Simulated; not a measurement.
# Bi2Te3: guest atoms put in, part 3 of 4

This session takes Bi2Te3 and sets out to relax the crystal and test it as a host for Ca.

DFT PBE+D3(BJ), scalar-relativistic, plane waves, PAW. The steps go on from the part before.

### Step 7. The log goes on: 1 Ca put on empty site 1 of 1 host cells, relaxed

The log, continued:

```text
iter 1 solved again at ethr=1.87e-5 eV; its pass at ethr=3.10e-3 eV (dr2=1.64e-2 eV) is discarded
SCF iter   1: F=—  HF=-47555.202742 eV  |F-HF|=—  |Δ(HF+E_count)|=         —  Δρ=2.07e-3  dr2=1.67e-2  ethr=1.87e-5  ⟨swp⟩=1.1  Hψ=9363  notcnv=0
preconditioner: auto → LDOS  [metal: Δε(μ)=0.042 eV  Ē_g=7.860 eV  σ=0.100 eV  W_gap=0.23  n_scr=42 (ndim 8)  ℏωp=14.5 eV  f_vac=0.023  D(μ)=2.93/eV (n_scr^D=16)  β→1.0]
SCF iter   2: F=—  HF=-47555.200006 eV  |F-HF|=—  |Δ(HF+E_count)|=   2.74e-3  Δρ=9.79e-4  dr2=1.99e-3  ethr=1.87e-5  ⟨swp⟩=2.0  Hψ=3199  notcnv=0
SCF iter   3: F=—  HF=-47555.199661 eV  |F-HF|=—  |Δ(HF+E_count)|=   3.45e-4  Δρ=5.07e-4  dr2=7.92e-4  ethr=2.26e-6  ⟨swp⟩=2.0  Hψ=2929  notcnv=0
SCF iter   4: F=—  HF=-47555.199434 eV  |F-HF|=—  |Δ(HF+E_count)|=   2.27e-4  Δρ=1.01e-4  dr2=2.51e-5  ethr=9.00e-7  ⟨swp⟩=2.0  Hψ=2925  notcnv=0
SCF iter   5: F=—  HF=-47555.199527 eV  |F-HF|=—  |Δ(HF+E_count)|=   9.27e-5  Δρ=2.23e-5  dr2=1.10e-6  ethr=2.85e-8  ⟨swp⟩=2.0  Hψ=2932  notcnv=0
SCF iter   6: F=-47555.199527 eV  HF=-47555.199527 eV  |F-HF|=4.12e-9  |Δ(HF+E_count)|=   2.93e-7  Δρ=4.62e-6  dr2=5.23e-8  ethr=6.82e-10  ⟨swp⟩=7.9  Hψ=7895  notcnv=0
SCF 6 converged in 6 iterations: F = -47555.199527 eV  dr2 = 5.23e-8
relax step   6: F+E_penalty+E_count = -47555.19952700 eV  Δ(F+E_penalty+E_count) = -4.881e-2 eV  max|allowed force component| = 5.061e-2 eV/Å  Δτ_max = 0.1090 Å  P = -0.174 GPa  Ω = 197.569 Å³  energy of the carried Pulay correction = -2.786e-3 eV  (6 SCF iters, dr2 threshold 6.00e-7 eV, accepted)
Crystal: 6 atoms, lattice volume = 196.768 Å³
iter 1 solved again at ethr=1.29e-6 eV; its pass at ethr=3.10e-3 eV (dr2=1.13e-3 eV) is discarded
SCF iter   1: F=—  HF=-47555.202707 eV  |F-HF|=—  |Δ(HF+E_count)|=         —  Δρ=5.25e-4  dr2=1.15e-3  ethr=1.29e-6  ⟨swp⟩=2.0  Hψ=9196  notcnv=0
preconditioner: auto → LDOS  [metal: Δε(μ)=0.086 eV  Ē_g=7.912 eV  σ=0.100 eV  W_gap=0.40  n_scr=42 (ndim 8)  ℏωp=14.5 eV  f_vac=0.023  D(μ)=3.18/eV (n_scr^D=16)  β→1.0]
SCF iter   2: F=—  HF=-47555.202494 eV  |F-HF|=—  |Δ(HF+E_count)|=   2.13e-4  Δρ=2.97e-4  dr2=2.14e-4  ethr=1.29e-6  ⟨swp⟩=2.1  Hψ=2956  notcnv=0
SCF iter   3: F=—  HF=-47555.202460 eV  |F-HF|=—  |Δ(HF+E_count)|=   3.46e-5  Δρ=9.67e-5  dr2=3.38e-5  ethr=2.43e-7  ⟨swp⟩=2.0  Hψ=2610  notcnv=0
SCF iter   4: F=—  HF=-47555.202518 eV  |F-HF|=—  |Δ(HF+E_count)|=   5.84e-5  Δρ=2.05e-5  dr2=1.17e-6  ethr=3.84e-8  ⟨swp⟩=2.0  Hψ=2575  notcnv=0
SCF iter   5: F=-47555.202519 eV  HF=-47555.202519 eV  |F-HF|=5.17e-8  |Δ(HF+E_count)|=   3.29e-7  Δρ=5.41e-6  dr2=1.01e-7  ethr=2.14e-10  ⟨swp⟩=8.7  Hψ=8215  notcnv=0
SCF 7 converged in 5 iterations: F = -47555.202519 eV  dr2 = 1.01e-7
relax step   7: F+E_penalty+E_count = -47555.20251856 eV  Δ(F+E_penalty+E_count) = -2.992e-3 eV  max|allowed force component| = 1.496e-2 eV/Å  Δτ_max = 0.0204 Å  P = +0.085 GPa  Ω = 196.768 Å³  energy of the carried Pulay correction = -2.660e-3 eV  (5 SCF iters, dr2 threshold 1.88e-7 eV, accepted)
Basis set: ecut = 420 eV, 3813 PW (Γ), FFT grids on a1−a3, a2−a3, a3, exchange–correlation on 64×64×144 points (8 copies of the dense FFT grid, shifted against one another)
Initial wavefunctions: pseudopotential atomic-orbital guess (no wavefunctions were taken with the density)
iter 1 solved again at ethr=2.27e-6 eV; its pass at ethr=3.10e-3 eV (dr2=1.99e-3 eV) is discarded
SCF iter   1: F=—  HF=-47555.194732 eV  |F-HF|=—  |Δ(HF+E_count)|=         —  Δρ=7.43e-4  dr2=2.93e-5  ethr=2.27e-6  ⟨swp⟩=3.1  Hψ=11558  notcnv=0
preconditioner: auto → LDOS  [metal: Δε(μ)=0.086 eV  Ē_g=7.920 eV  σ=0.100 eV  W_gap=0.40  n_scr=42 (ndim 8)  ℏωp=14.5 eV  f_vac=0.023  D(μ)=3.17/eV (n_scr^D=16)  β→1.0]
SCF iter   2: F=—  HF=-47555.206282 eV  |F-HF|=—  |Δ(HF+E_count)|=   1.16e-2  Δρ=2.43e-5  dr2=3.19e-6  ethr=3.33e-8  ⟨swp⟩=2.6  Hψ=2680  notcnv=0
SCF iter   3: F=—  HF=-47555.206392 eV  |F-HF|=—  |Δ(HF+E_count)|=   1.11e-4  Δρ=1.00e-5  dr2=3.30e-7  ethr=3.62e-9  ⟨swp⟩=2.1  Hψ=2392  notcnv=0
SCF iter   4: F=—  HF=-47555.206393 eV  |F-HF|=—  |Δ(HF+E_count)|=   2.23e-7  Δρ=7.71e-6  dr2=2.16e-7  ethr=3.75e-10  ⟨swp⟩=2.0  Hψ=2932  notcnv=0
SCF iter   5: F=—  HF=-47555.206393 eV  |F-HF|=—  |Δ(HF+E_count)|=   5.28e-8  Δρ=1.23e-6  dr2=4.95e-9  ethr=2.46e-10  ⟨swp⟩=2.0  Hψ=2929  notcnv=0
SCF iter   6: F=-47555.206393 eV  HF=-47555.206393 eV  |F-HF|=2.18e-11  |Δ(HF+E_count)|=  9.39e-10  Δρ=3.11e-7  dr2=1.76e-10  ethr=1.57e-12  ⟨swp⟩=7.2  Hψ=7603  notcnv=0
SCF 8 converged in 6 iterations: F = -47555.206393 eV  dr2 = 1.76e-10
relax step   8: F+E_penalty+E_count = -47555.20639262 eV  Δ(F+E_penalty+E_count) = -3.874e-3 eV  max|allowed force component| = 1.488e-2 eV/Å  Δτ_max = 0.0000 Å  P = +0.109 GPa  Ω = 196.768 Å³  stress off target by 1.51e-1 GPa  SCF on the basis re-selected at this cell (its energy is not comparable with the rows above)  (6 SCF iters)
basis re-selected at this cell: Δ(F+E_penalty+E_count) = -3.874e-3 eV, ΔP = +0.024 GPa vs the last step (what re-selecting the basis moved, of the pressure what is left beyond the Pulay correction that the steps carried, after the strain that the cell walked since its last selection, with what the two solves' SCF thresholds leave and, on support functions, any second-order correction that the steps lacked; it is no measure of the basis error at this ecutwfc). The dense FFT grid was sized anew with the basis: this SCF ran on 32×32×72 points, the steps before it on 30×30×75, so part of this shift can come from that change (see relax.cell in the input reference). This SCF's stress stands 1.51e-1 GPa from its target on what of the cell is left free (relax.cell.stress_tol is 2.40e-1 GPa) and its largest allowed force component is 1.49e-2 eV/Å (relax.f_tol is 3.25e-2 eV/Å): within both
SCF converged after 6 iterations
Free energy (F): -47555.206393 eV
Harris-Foulkes:  -47555.206393 eV  (|F-HF|=2.18e-11)
Internal energy: -47555.190535 eV  (E = F + TS)
E sigma→0 (E₀):  -47555.198464 eV
Entropy (-TS):   -0.015857 eV (-2.643 meV/atom)
Fermi energy:    9.689530 eV
--- Per-component energies (eV) ---
  E_band       = -1124.639395
  E_kinetic    = 1424.986226
  E_local      = -7793.870220  (includes V_loc(G=0)·N_el)
  E_nonlocal   = 254.355170
  E_hartree    = 3770.515188
  E_xc         = -814.781104
  E_vxc        = -774.677497  (∫ρ·V_xc dr)
  E_paw        = -36171.242764  (= ΣΔE_a)
  E_vpaw       = -1776.462349  (= ΣTr[D̂ρ^β])
  E_aug_tail   = -0.001409  (compensation charges beyond the density's cutoff)
  E_ewald      = -8222.579796
  E_disp       = -2.571827  (pairwise vdW)
  E_smearing   = -0.015857  (= −TS)
  E_closure    = -0.000000  (closes the sum)
  Σ components = -47555.206393   (vs F -47555.206393, Δ=0.00e0)
--- Forces (eV/Å), atoms counted from 1 ---
  atom   1  Bi     0.00000000    -0.00000000     0.01488444
  atom   2  Bi    -0.00000000     0.00000000    -0.01488444
  atom   3  Te    -0.00000000     0.00000000    -0.00000000
  atom   4  Te     0.00000000    -0.00000000     0.00168821
  atom   5  Te    -0.00000000     0.00000000    -0.00168821
  atom   6  Ca     0.00000000    -0.00000000    -0.00000000
  max |Σ_I F_I| component: 1.73e-18 eV/Å
--- Stress (GPa, compression-positive) ---
        0.151433       0.000000      -0.000000
        0.000000       0.151433       0.000000
       -0.000000       0.000000       0.024385
  P = ⅓ Tr σ = 0.1091 GPa (1.091 kbar)
--- Band table (eV; the first three rows and the last of 32) ---
  k-point 0: bands = ["-32.1129", "-27.8343", "-27.8343", "-27.7883", "-27.7883", "-27.7693", "-27.2472", "-27.2472", "-27.2471", "-27.2471", "-27.2207", "-27.2207", "-27.2202", "-27.2202", "-27.2053", "-27.2053", "-13.8575", "-13.8575", "-13.8528", "-13.8528", "-13.8131", "-13.8131", "-13.8085", "-13.8016", "-13.8016", "-13.7974", "-13.1433", "-13.1169", "-13.1169", "-4.0863", "-2.7468", "-1.8344", "-0.0791", "0.8798", "6.3801", "6.3801", "6.4777", "6.7829", "6.7829", "7.4940", "7.5601", "7.5601", "7.9853", "8.1175", "8.8225", "8.8225", "10.0128", "11.1970", "11.1970", "12.0223", "12.0223", "12.5131", "12.9675"]
  k-point 1: bands = ["-32.1128", "-27.8343", "-27.8342", "-27.7883", "-27.7883", "-27.7693", "-27.2471", "-27.2471", "-27.2471", "-27.2470", "-27.2207", "-27.2207", "-27.2202", "-27.2202", "-27.2053", "-27.2052", "-13.8584", "-13.8558", "-13.8531", "-13.8516", "-13.8148", "-13.8144", "-13.8068", "-13.8034", "-13.8010", "-13.7963", "-13.1420", "-13.1217", "-13.1179", "-3.8774", "-2.6047", "-1.7386", "-0.2719", "0.4589", "5.5710", "5.8160", "6.0159", "6.5755", "6.9214", "7.0141", "7.2564", "7.5093", "8.1792", "9.0711", "9.5411", "9.7333", "10.3546", "10.8756", "10.9746", "11.9904", "12.4320", "12.5978", "13.2050"]
  k-point 2: bands = ["-32.1126", "-27.8343", "-27.8340", "-27.7883", "-27.7883", "-27.7692", "-27.2471", "-27.2470", "-27.2469", "-27.2468", "-27.2208", "-27.2206", "-27.2202", "-27.2201", "-27.2052", "-27.2051", "-13.8603", "-13.8539", "-13.8524", "-13.8490", "-13.8172", "-13.8166", "-13.8068", "-13.8039", "-13.8002", "-13.7948", "-13.1395", "-13.1312", "-13.1198", "-3.2763", "-2.2428", "-1.5960", "-0.8858", "-0.3151", "4.4379", "5.2571", "5.9493", "6.2039", "6.2483", "6.5494", "7.4509", "7.7326", "7.8077", "9.3052", "10.0205", "10.3693", "10.8553", "11.6029", "12.0783", "12.5332", "12.7767", "12.8684", "13.3191"]
  k-point 31: bands = ["-32.1129", "-27.8343", "-27.8343", "-27.7883", "-27.7883", "-27.7693", "-27.2472", "-27.2472", "-27.2471", "-27.2471", "-27.2207", "-27.2207", "-27.2202", "-27.2202", "-27.2053", "-27.2053", "-13.8575", "-13.8575", "-13.8528", "-13.8528", "-13.8134", "-13.8134", "-13.8052", "-13.8013", "-13.8013", "-13.8008", "-13.1432", "-13.1169", "-13.1169", "-4.0561", "-2.9107", "-1.5361", "-0.3790", "1.0257", "6.3501", "6.3501", "6.4163", "7.0739", "7.0739", "7.1400", "7.1400", "7.5262", "7.8386", "8.6172", "9.2528", "9.2528", "9.4020", "10.5449", "10.5449", "12.3797", "12.3797", "12.8158", "13.3688"]
--- Relaxed structure (7 steps of the walk, 7 accepted, 1 SCFs on fresh bases) ---
  F+E_penalty+E_count = -47555.20639262 eV   max|allowed force component| = 1.488e-2 eV/Å   (the final SCF, on the basis selected at the relaxed cell)
  cell:  # Å, volume = 196.7682 Å³
    - [2.3881930825086584, 1.3788239190478715, 9.95922058506814]
    - [-2.3881930825086584, 1.3788239190478715, 9.95922058506814]
    - [-2.054509661278981e-34, -2.757647838141654, 9.959220585061784]
  atoms:
    - { symbol: Bi, position: [0.3851194547453882, 0.3851194547453882, 0.3851194547453882] }
    - { symbol: Bi, position: [0.614880545254612, 0.614880545254612, 0.6148805452546119] }
    - { symbol: Te, position: [0.0, 0.0, 1.0] }
    - { symbol: Te, position: [0.2240981918922066, 0.2240981918922066, 0.22409819189220656] }
    - { symbol: Te, position: [0.7759018081077936, 0.7759018081077936, 0.7759018081077936] }
    - { symbol: Ca, position: [0.5000000000000001, 0.5000000000000001, 0.5000000000000001] }
```

Wall time 21 s (2 threads of AMD EPYC 9R45 (Zen 5), shared host); peak memory 0.69 GiB.

Relaxation path:

```
step  energy from step 1 (eV/cell)  largest force component (eV/Å)  pressure (GPa)  volume (Å³)
   1                        0.0000                          1.1268            4.96       180.56
   2                       -0.4531                          0.1955           -0.21       198.11
   3                       -0.4832                          0.1050            0.09       197.43
   4                       -0.5665                          0.2381            0.63       196.72
   5                       -0.5882                          0.3657            0.52       196.76
   6                       -0.6370                          0.0506           -0.17       197.57
   7                       -0.6400                          0.0150            0.08       196.77
   8                       -0.6439                          0.0149            0.11       196.77
```

Step 1 is the start. Step 8 repeats the geometry before on a plane-wave basis chosen anew for that cell, so the energy can jump there without any move; the table keeps such jumps.

| input's cell | before | after | change |
| --- | --- | --- | --- |
| a (Å) | 11.137 | 10.334 | -7.2 % |
| b (Å) | 11.137 | 10.334 | -7.2 % |
| c (Å) | 11.137 | 10.334 | -7.2 % |
| α (°) | 22.70 | 26.72 | +4.02° |
| β (°) | 22.70 | 26.72 | +4.02° |
| γ (°) | 22.70 | 26.72 | +4.02° |
| volume (Å³/atom) | 30.09 | 32.79 | +9.0 % |

The largest move, 0.31 Å, apart from the change of the cell, is shared by several atoms, Bi2 among them.

[end of part 3 of 4]
